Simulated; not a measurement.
# BH₅P₂S: Born-Oppenheimer dynamics

Aim: follow BH₅P₂S for 20 steps with a Nosé-Hoover thermostat (500 K) and see how far bonds stretch and how energy moves between motion and potential.

Program: an electronic-structure code, Gaussian basis. Level of theory: BLYP/6-31G* with D3(BJ) with three-body dispersion. These are calculated values, not measurements.

### Step 1. Structure used throughout

The structure was relaxed beforehand with PBE0-D4 in a triple-zeta def2 set.

SMILES `PBSP`, 9 atoms, charge 0, spin multiplicity 1.

Atoms are counted from 1 here; the program's logs count them from 0.

Bond lengths: P1–B2 1.895 Å, P1–H5 1.415 Å, P1–H6 1.416 Å, B2–S3 1.776 Å, B2–H7 1.193 Å, S3–P4 2.133 Å, P4–H8 1.421 Å, P4–H9 1.421 Å. Angles: B2–P1–H5 97.9°, B2–P1–H6 100.9°, H5–P1–H6 97.2°, P1–B2–S3 120.1°, P1–B2–H7 119.3°, S3–B2–H7 120.3°, B2–S3–P4 101.9°, S3–P4–H8 95.7°, S3–P4–H9 96.3°, H8–P4–H9 92.1°.

Geometry (Å):

```mol
BH5P2S
  3D, bonds by distance, orders not assigned

  9  8  0  0  0  0  0  0  0  0999 V2000
    0.4965    2.4289    0.3247 P   0  0
    0.3689    0.6358   -0.2760 B   0  0
   -0.4037   -0.5937    0.7467 S   0  0
    0.0348   -2.3901   -0.3166 P   0  0
    0.0928    3.0637   -0.8744 H   0  0
   -0.7291    2.5651    1.0197 H   0  0
    0.9134    0.3196   -1.2892 H   0  0
   -1.2496   -2.9737   -0.1459 H   0  0
    0.5646   -3.1020    0.7938 H   0  0
  1  2  8  0
  2  3  8  0
  3  4  8  0
  1  5  8  0
  1  6  8  0
  2  7  8  0
  4  8  8  0
  4  9  8  0
M  END
```

### Step 2. The run

in.yaml reads:

```yaml
crystal:
  periodic: [false, false, false]
  atoms:
    - {symbol: P, position_ang: [0.496505, 2.428904, 0.324666]}
    - {symbol: B, position_ang: [0.368919, 0.635783, -0.275976]}
    - {symbol: S, position_ang: [-0.403701, -0.593696, 0.746700]}
    - {symbol: P, position_ang: [0.034831, -2.390068, -0.316594]}
    - {symbol: H, position_ang: [0.092839, 3.063670, -0.874365]}
    - {symbol: H, position_ang: [-0.729145, 2.565138, 1.019692]}
    - {symbol: H, position_ang: [0.913385, 0.319627, -1.289160]}
    - {symbol: H, position_ang: [-1.249626, -2.973727, -0.145862]}
    - {symbol: H, position_ang: [0.564593, -3.102032, 0.793798]}
basis:
  gaussian: {orbitals: "6-31G*"}
hamiltonian: {xc: {name: BLYP}, dispersion: d3bjatm}
md: {timestep: 1 fs, n_steps: 20, ensemble: nvt_nose_hoover, temperature: 500, initial_velocities: maxwell_boltzmann, seed: 228}
```

On the command line:

```bash
$ dft run in.yaml --threads 2 --pin off --events-out ev --progress --plain --max-ram 4352MiB
```

What it wrote:

```text
Functional definition: BLYP
  name "BLYP"
  cite "Becke, Phys. Rev. A 38, 3098 (1988) doi:10.1103/PhysRevA.38.3098"
  cite "Lee, Yang & Parr, Phys. Rev. B 37, 785 (1988) doi:10.1103/PhysRevB.37.785"
  parameter beta = 0.0042
  parameter a = 0.04918
  parameter b = 0.132
  parameter c = 0.2533
  parameter d = 0.349
  exchange = b88_x(beta = beta)
  correlation = lyp_c(a = a, b = b, c = c, d = d)
999 factors; their error is unknown
mean field evaluation 1: about -30166.5658 eV, gradient 2.3e1 eV
mean field evaluation 2: about -30165.2650 eV, gradient 3.0e1 eV
mean field evaluation 4: about -30168.5945 eV, gradient 1.5e0 eV
mean field evaluation 8: about -30168.6045 eV, gradient 6.4e-2 eV
mean field evaluation 16: about -30168.5517 eV, gradient 6.4e-5 eV
mean field -30168.55165277 eV, -1108.6738242605 hartree, gradient 6.4e-5 eV, S^2 0.000000; 0 other end points of the search recorded, 0 dependent functions left out
the calculation of the forces begins
reference -30168.55202518 eV, -1108.6738379462 hartree; 28, 28 occupied and 54, 54 virtual orbitals, 999 factors
md step     0: t =     0.00 fs  T =   500.0 K  F+E_penalty+E_count = -30169.10422362 eV  E_kin = 0.452410 eV  conserved = -30168.65181363 eV  (25 SCF iters)
these checks for a lower state are left out or cut short: starts, cluster_reference, orbital_swaps, neighbouring_geometries, increment
999 factors; their error is unknown
mean field -30168.53234872 eV, -1108.6731148498 hartree, gradient 1.8e-5 eV, S^2 0.000000; 0 other end points of the search recorded, 0 dependent functions left out
the calculation of the forces begins
reference -30168.53272100 eV, -1108.6731285307 hartree; 28, 28 occupied and 54, 54 virtual orbitals, 999 factors
md step     1: t =     1.00 fs  T =   480.1 K  F+E_penalty+E_count = -30169.08477135 eV  E_kin = 0.434374 eV  conserved = -30168.65039825 eV  (29 SCF iters, 3 dispersion substeps)
these checks for a lower state are left out or cut short: starts, cluster_reference, orbital_swaps, neighbouring_geometries, increment
999 factors; their error is unknown
mean field -30168.46680867 eV, -1108.6707062974 hartree, gradient 1.8e-5 eV, S^2 0.000000; 0 other end points of the search recorded, 0 dependent functions left out
the calculation of the forces begins
reference -30168.46718107 eV, -1108.6707199826 hartree; 28, 28 occupied and 54, 54 virtual orbitals, 999 factors
md step     2: t =     2.00 fs  T =   411.1 K  F+E_penalty+E_count = -30169.01889932 eV  E_kin = 0.371974 eV  conserved = -30168.64692976 eV  (29 SCF iters, 3 dispersion substeps)
these checks for a lower state are left out or cut short: starts, cluster_reference, orbital_swaps, neighbouring_geometries, increment
999 factors; their error is unknown
mean field evaluation 32: about -30168.4507 eV, gradient 1.1e0 eV
mean field -30168.40573324 eV, -1108.6684618168 hartree, gradient 1.8e-5 eV, S^2 0.000000; 0 other end points of the search recorded, 0 dependent functions left out
the calculation of the forces begins
reference -30168.40610586 eV, -1108.6684755102 hartree; 28, 28 occupied and 54, 54 virtual orbitals, 999 factors
md step     3: t =     3.00 fs  T =   345.5 K  F+E_penalty+E_count = -30168.95731634 eV  E_kin = 0.312587 eV  conserved = -30168.64474957 eV  (29 SCF iters, 3 dispersion substeps)
these checks for a lower state are left out or cut short: starts, cluster_reference, orbital_swaps, neighbouring_geometries, increment
999 factors; their error is unknown
mean field -30168.38208657 eV, -1108.6675928176 hartree, gradient 1.7e-5 eV, S^2 0.000000; 0 other end points of the search recorded, 0 dependent functions left out
the calculation of the forces begins
reference -30168.38245938 eV, -1108.6676065181 hartree; 28, 28 occupied and 54, 54 virtual orbitals, 999 factors
md step     4: t =     4.00 fs  T =   318.1 K  F+E_penalty+E_count = -30168.93302903 eV  E_kin = 0.287850 eV  conserved = -30168.64523157 eV  (29 SCF iters, 3 dispersion substeps)
these checks for a lower state are left out or cut short: starts, cluster_reference, orbital_swaps, neighbouring_geometries, increment
999 factors; their error is unknown
mean field -30168.39023722 eV, -1108.6678923483 hartree, gradient 1.8e-5 eV, S^2 0.000000; 0 other end points of the search recorded, 0 dependent functions left out
the calculation of the forces begins
reference -30168.39061012 eV, -1108.6679060524 hartree; 28, 28 occupied and 54, 54 virtual orbitals, 999 factors
md step     5: t =     5.00 fs  T =   324.8 K  F+E_penalty+E_count = -30168.94048627 eV  E_kin = 0.293848 eV  conserved = -30168.64674207 eV  (29 SCF iters, 3 dispersion substeps)
these checks for a lower state are left out or cut short: starts, cluster_reference, orbital_swaps, neighbouring_geometries, increment
999 factors; their error is unknown
mean field -30168.40729519 eV, -1108.6685192174 hartree, gradient 1.8e-5 eV, S^2 0.000000; 0 other end points of the search recorded, 0 dependent functions left out
the calculation of the forces begins
reference -30168.40766814 eV, -1108.6685329228 hartree; 28, 28 occupied and 54, 54 virtual orbitals, 999 factors
md step     6: t =     6.00 fs  T =   342.0 K  F+E_penalty+E_count = -30168.95689938 eV  E_kin = 0.309407 eV  conserved = -30168.64767110 eV  (29 SCF iters, 3 dispersion substeps)
these checks for a lower state are left out or cut short: starts, cluster_reference, orbital_swaps, neighbouring_geometries, increment
999 factors; their error is unknown
mean field evaluation 64: about -30168.4171 eV, gradient 6.5e-4 eV
mean field -30168.41707936 eV, -1108.6688787789 hartree, gradient 1.8e-5 eV, S^2 0.000000; 0 other end points of the search recorded, 0 dependent functions left out
the calculation of the forces begins
reference -30168.41745233 eV, -1108.6688924854 hartree; 28, 28 occupied and 54, 54 virtual orbitals, 999 factors
md step     7: t =     7.00 fs  T =   351.9 K  F+E_penalty+E_count = -30168.96616838 eV  E_kin = 0.318404 eV  conserved = -30168.64804062 eV  (29 SCF iters, 3 dispersion substeps)
these checks for a lower state are left out or cut short: starts, cluster_reference, orbital_swaps, neighbouring_geometries, increment
999 factors; their error is unknown
mean field -30168.41254703 eV, -1108.6687122189 hartree, gradient 1.8e-5 eV, S^2 0.000000; 0 other end points of the search recorded, 0 dependent functions left out
the calculation of the forces begins
reference -30168.41292001 eV, -1108.6687259256 hartree; 28, 28 occupied and 54, 54 virtual orbitals, 999 factors
md step     8: t =     8.00 fs  T =   346.4 K  F+E_penalty+E_count = -30168.96126653 eV  E_kin = 0.313404 eV  conserved = -30168.64825664 eV  (29 SCF iters, 3 dispersion substeps)
these checks for a lower state are left out or cut short: starts, cluster_reference, orbital_swaps, neighbouring_geometries, increment
999 factors; their error is unknown
mean field -30168.39148050 eV, -1108.6679380382 hartree, gradient 1.8e-5 eV, S^2 0.000000; 0 other end points of the search recorded, 0 dependent functions left out
the calculation of the forces begins
reference -30168.39185337 eV, -1108.6679517409 hartree; 28, 28 occupied and 54, 54 virtual orbitals, 999 factors
md step     9: t =     9.00 fs  T =   323.3 K  F+E_penalty+E_count = -30168.93991827 eV  E_kin = 0.292493 eV  conserved = -30168.64795078 eV  (29 SCF iters, 3 dispersion substeps)
these checks for a lower state are left out or cut short: starts, cluster_reference, orbital_swaps, neighbouring_geometries, increment
999 factors; their error is unknown
mean field -30168.36147107 eV, -1108.6668352118 hartree, gradient 1.8e-5 eV, S^2 0.000000; 0 other end points of the search recorded, 0 dependent functions left out
the calculation of the forces begins
reference -30168.36184370 eV, -1108.6668489060 hartree; 28, 28 occupied and 54, 54 virtual orbitals, 999 factors
md step    10: t =    10.00 fs  T =   291.5 K  F+E_penalty+E_count = -30168.90962128 eV  E_kin = 0.263789 eV  conserved = -30168.64649849 eV  (30 SCF iters, 3 dispersion substeps)
these checks for a lower state are left out or cut short: starts, cluster_reference, orbital_swaps, neighbouring_geometries, increment
999 factors; their error is unknown
mean field -30168.34651855 eV, -1108.6662857169 hartree, gradient 1.8e-5 eV, S^2 0.000000; 0 other end points of the search recorded, 0 dependent functions left out
the calculation of the forces begins
reference -30168.34689095 eV, -1108.6662994026 hartree; 28, 28 occupied and 54, 54 virtual orbitals, 999 factors
md step    11: t =    11.00 fs  T =   276.7 K  F+E_penalty+E_count = -30168.89428620 eV  E_kin = 0.250326 eV  conserved = -30168.64477765 eV  (30 SCF iters, 3 dispersion substeps)
these checks for a lower state are left out or cut short: starts, cluster_reference, orbital_swaps, neighbouring_geometries, increment
999 factors; their error is unknown
mean field evaluation 96: about -30168.4239 eV, gradient 3.2e-3 eV
mean field -30168.37189910 eV, -1108.6672184350 hartree, gradient 1.8e-5 eV, S^2 0.000000; 0 other end points of the search recorded, 0 dependent functions left out
the calculation of the forces begins
reference -30168.37227149 eV, -1108.6672321201 hartree; 28, 28 occupied and 54, 54 virtual orbitals, 999 factors
md step    12: t =    12.00 fs  T =   303.8 K  F+E_penalty+E_count = -30168.91911388 eV  E_kin = 0.274894 eV  conserved = -30168.64521536 eV  (29 SCF iters, 3 dispersion substeps)
these checks for a lower state are left out or cut short: starts, cluster_reference, orbital_swaps, neighbouring_geometries, increment
999 factors; their error is unknown
mean field -30168.43052695 eV, -1108.6693729688 hartree, gradient 1.8e-5 eV, S^2 0.000000; 0 other end points of the search recorded, 0 dependent functions left out
the calculation of the forces begins
reference -30168.43089965 eV, -1108.6693866652 hartree; 28, 28 occupied and 54, 54 virtual orbitals, 999 factors
md step    13: t =    13.00 fs  T =   364.7 K  F+E_penalty+E_count = -30168.97695618 eV  E_kin = 0.330016 eV  conserved = -30168.64816424 eV  (29 SCF iters, 3 dispersion substeps)
these checks for a lower state are left out or cut short: starts, cluster_reference, orbital_swaps, neighbouring_geometries, increment
999 factors; their error is unknown
mean field -30168.47970489 eV, -1108.6711802247 hartree, gradient 1.8e-5 eV, S^2 0.000000; 0 other end points of the search recorded, 0 dependent functions left out
the calculation of the forces begins
reference -30168.48007817 eV, -1108.6711939427 hartree; 28, 28 occupied and 54, 54 virtual orbitals, 999 factors
md step    14: t =    14.00 fs  T =   415.6 K  F+E_penalty+E_count = -30169.02507700 eV  E_kin = 0.376063 eV  conserved = -30168.65052396 eV  (29 SCF iters, 3 dispersion substeps)
these checks for a lower state are left out or cut short: starts, cluster_reference, orbital_swaps, neighbouring_geometries, increment
999 factors; their error is unknown
mean field -30168.48454002 eV, -1108.6713579123 hartree, gradient 1.8e-5 eV, S^2 0.000000; 0 other end points of the search recorded, 0 dependent functions left out
the calculation of the forces begins
reference -30168.48491412 eV, -1108.6713716605 hartree; 28, 28 occupied and 54, 54 virtual orbitals, 999 factors
md step    15: t =    15.00 fs  T =   420.5 K  F+E_penalty+E_count = -30169.02858395 eV  E_kin = 0.380467 eV  conserved = -30168.64994687 eV  (29 SCF iters, 3 dispersion substeps)
these checks for a lower state are left out or cut short: starts, cluster_reference, orbital_swaps, neighbouring_geometries, increment
999 factors; their error is unknown
mean field evaluation 128: about -30168.4519 eV, gradient 1.9e-5 eV
mean field -30168.45192975 eV, -1108.6701595071 hartree, gradient 1.9e-5 eV, S^2 0.000000; 0 other end points of the search recorded, 0 dependent functions left out
the calculation of the forces begins
reference -30168.45230491 eV, -1108.6701732941 hartree; 28, 28 occupied and 54, 54 virtual orbitals, 999 factors
md step    16: t =    16.00 fs  T =   385.8 K  F+E_penalty+E_count = -30168.99442454 eV  E_kin = 0.349051 eV  conserved = -30168.64752563 eV  (29 SCF iters, 3 dispersion substeps)
these checks for a lower state are left out or cut short: starts, cluster_reference, orbital_swaps, neighbouring_geometries, increment
999 factors; their error is unknown
mean field -30168.41608244 eV, -1108.6688421426 hartree, gradient 1.9e-5 eV, S^2 0.000000; 0 other end points of the search recorded, 0 dependent functions left out
the calculation of the forces begins
reference -30168.41645882 eV, -1108.6688559746 hartree; 28, 28 occupied and 54, 54 virtual orbitals, 999 factors
999 factors; their error is unknown
mean field -30168.41608244 eV, -1108.6688421426 hartree, gradient 1.8e-5 eV, S^2 0.000000; 1 other end points of the search recorded, 0 dependent functions left out
the calculation of the forces begins
reference -30168.41645882 eV, -1108.6688559746 hartree; 28, 28 occupied and 54, 54 virtual orbitals, 999 factors
md step    17: t =    17.00 fs  T =   346.4 K  F+E_penalty+E_count = -30168.95690589 eV  E_kin = 0.313431 eV  conserved = -30168.64593455 eV  (27 SCF iters, 3 dispersion substeps)
these checks for a lower state are left out or cut short: starts, cluster_reference, orbital_swaps, neighbouring_geometries, increment
999 factors; their error is unknown
mean field evaluation 160: about -30168.4005 eV, gradient 1.9e-5 eV
mean field -30168.40046844 eV, -1108.6682683389 hartree, gradient 1.9e-5 eV, S^2 0.000000; 0 other end points of the search recorded, 0 dependent functions left out
the calculation of the forces begins
reference -30168.40084608 eV, -1108.6682822169 hartree; 28, 28 occupied and 54, 54 virtual orbitals, 999 factors
md step    18: t =    18.00 fs  T =   327.4 K  F+E_penalty+E_count = -30168.93963016 eV  E_kin = 0.296243 eV  conserved = -30168.64614925 eV  (29 SCF iters, 3 dispersion substeps)
these checks for a lower state are left out or cut short: starts, cluster_reference, orbital_swaps, neighbouring_geometries, increment
999 factors; their error is unknown
mean field -30168.40277631 eV, -1108.6683531514 hartree, gradient 1.9e-5 eV, S^2 0.000000; 0 other end points of the search recorded, 0 dependent functions left out
the calculation of the forces begins
reference -30168.40315505 eV, -1108.6683670699 hartree; 28, 28 occupied and 54, 54 virtual orbitals, 999 factors
md step    19: t =    19.00 fs  T =   327.8 K  F+E_penalty+E_count = -30168.94042234 eV  E_kin = 0.296608 eV  conserved = -30168.64689061 eV  (29 SCF iters, 3 dispersion substeps)
these checks for a lower state are left out or cut short: starts, cluster_reference, orbital_swaps, neighbouring_geometries, increment
999 factors; their error is unknown
mean field -30168.41135496 eV, -1108.6686684110 hartree, gradient 1.9e-5 eV, S^2 0.000000; 0 other end points of the search recorded, 0 dependent functions left out
the calculation of the forces begins
reference -30168.41173447 eV, -1108.6686823579 hartree; 28, 28 occupied and 54, 54 virtual orbitals, 999 factors
999 factors; their error is unknown
mean field evaluation 192: about -30168.4114 eV, gradient 2.2e-4 eV
mean field -30168.41135496 eV, -1108.6686684110 hartree, gradient 1.9e-5 eV, S^2 0.000000; 1 other end points of the search recorded, 0 dependent functions left out
the calculation of the forces begins
reference -30168.41173447 eV, -1108.6686823580 hartree; 28, 28 occupied and 54, 54 virtual orbitals, 999 factors
md step    20: t =    20.00 fs  T =   336.0 K  F+E_penalty+E_count = -30168.94774104 eV  E_kin = 0.303999 eV  conserved = -30168.64715880 eV  (27 SCF iters, 3 dispersion substeps)
Total energy: -30168.94812056 eV, -1108.6883941829 hartree
Atom 0 at     0.518550     2.464731     0.365861 Å, force    -0.467120     0.507320    -0.626512 eV/Å
Atom 1 at     0.313839     0.688215    -0.394934 Å, force    -0.060734     0.111927    -0.286534 eV/Å
Atom 2 at    -0.413971    -0.526410     0.740904 Å, force     0.362215    -0.581651    -0.774226 eV/Å
Atom 3 at     0.057380    -2.517126    -0.316760 Å, force    -0.396483    -0.360358     1.787414 eV/Å
Atom 4 at    -0.028610     3.319032    -0.708379 Å, force     0.421578    -0.574636     0.371803 eV/Å
Atom 5 at    -0.699464     2.537678     1.116279 Å, force     0.095065    -0.086151     0.192093 eV/Å
Atom 6 at     0.745068     0.445819    -1.521646 Å, force    -0.202376    -0.035670     0.760814 eV/Å
Atom 7 at    -1.284746    -3.095574    -0.174162 Å, force     0.340099     0.338840    -0.213609 eV/Å
Atom 8 at     0.406827    -3.233276     0.991328 Å, force    -0.092244     0.680379    -1.211243 eV/Å
Dipole moment:    -0.168838    -0.271398    -0.100003 e Å
```

Run time: 35 s. Hardware: 2 threads of Intel Xeon Platinum 8175M at 2.50GHz, shared host.

### Step 3. Frames and traces

Step by step, with energies from the first frame:

```
time (fs)  T (K)  potential (meV)  conserved (meV)  P4–H9 (Å)
      0.0    500              0.0             0.00      1.421
      1.0    480             19.5             1.42      1.457
      2.0    411             85.3             4.88      1.490
      3.0    345            146.9             7.06      1.516
      4.0    318            171.2             6.58      1.530
      5.0    325            163.7             5.07      1.530
      6.0    342            147.3             4.14      1.517
      7.0    352            138.1             3.77      1.492
      8.0    346            143.0             3.56      1.458
      9.0    323            164.3             3.86      1.420
     10.0    292            194.6             5.32      1.386
     11.0    277            209.9             7.04      1.362
     12.0    304            185.1             6.60      1.356
     13.0    365            127.3             3.65      1.369
     14.0    416             79.1             1.29      1.398
     15.0    420             75.6             1.87      1.435
     16.0    386            109.8             4.29      1.473
     17.0    346            147.3             5.88      1.505
     18.0    327            164.6             5.67      1.527
     19.0    328            163.8             4.92      1.537
     20.0    336            156.5             4.66      1.532
```

Positions (Å) and forces (eV/Å) at 20.0 fs:

```xyz
9

P     0.519    2.465    0.366   -0.467    0.507   -0.627
B     0.314    0.688   -0.395   -0.061    0.112   -0.287
S    -0.414   -0.526    0.741    0.362   -0.582   -0.774
P     0.057   -2.517   -0.317   -0.396   -0.360    1.787
H    -0.029    3.319   -0.708    0.422   -0.575    0.372
H    -0.699    2.538    1.116    0.095   -0.086    0.192
H     0.745    0.446   -1.522   -0.202   -0.036    0.761
H    -1.285   -3.096   -0.174    0.340    0.339   -0.214
H     0.407   -3.233    0.991   -0.092    0.680   -1.211
```

### Step 4. What came out

| quantity | value |
| --- | --- |
| length | 20 steps of 1.0 fs |
| temperature, first and last frame | 500, 336 K |
| temperature, second half | mean 345 K, from 277 to 420 K |
| swing of the potential | 210 meV |
| largest change of the conserved energy | 7.06 meV |
| range of P4–H9 | 1.356 to 1.537 Å |

The temperature starts at 500 K and ranges from 277 to 500 K; in so small a system it swings widely. The conserved energy moves by 7.06 meV, 3.4 % of the potential's swing. P4–H9 swings most, by 0.18 Å; no bond breaks. A run of 20 fs gives no averages.
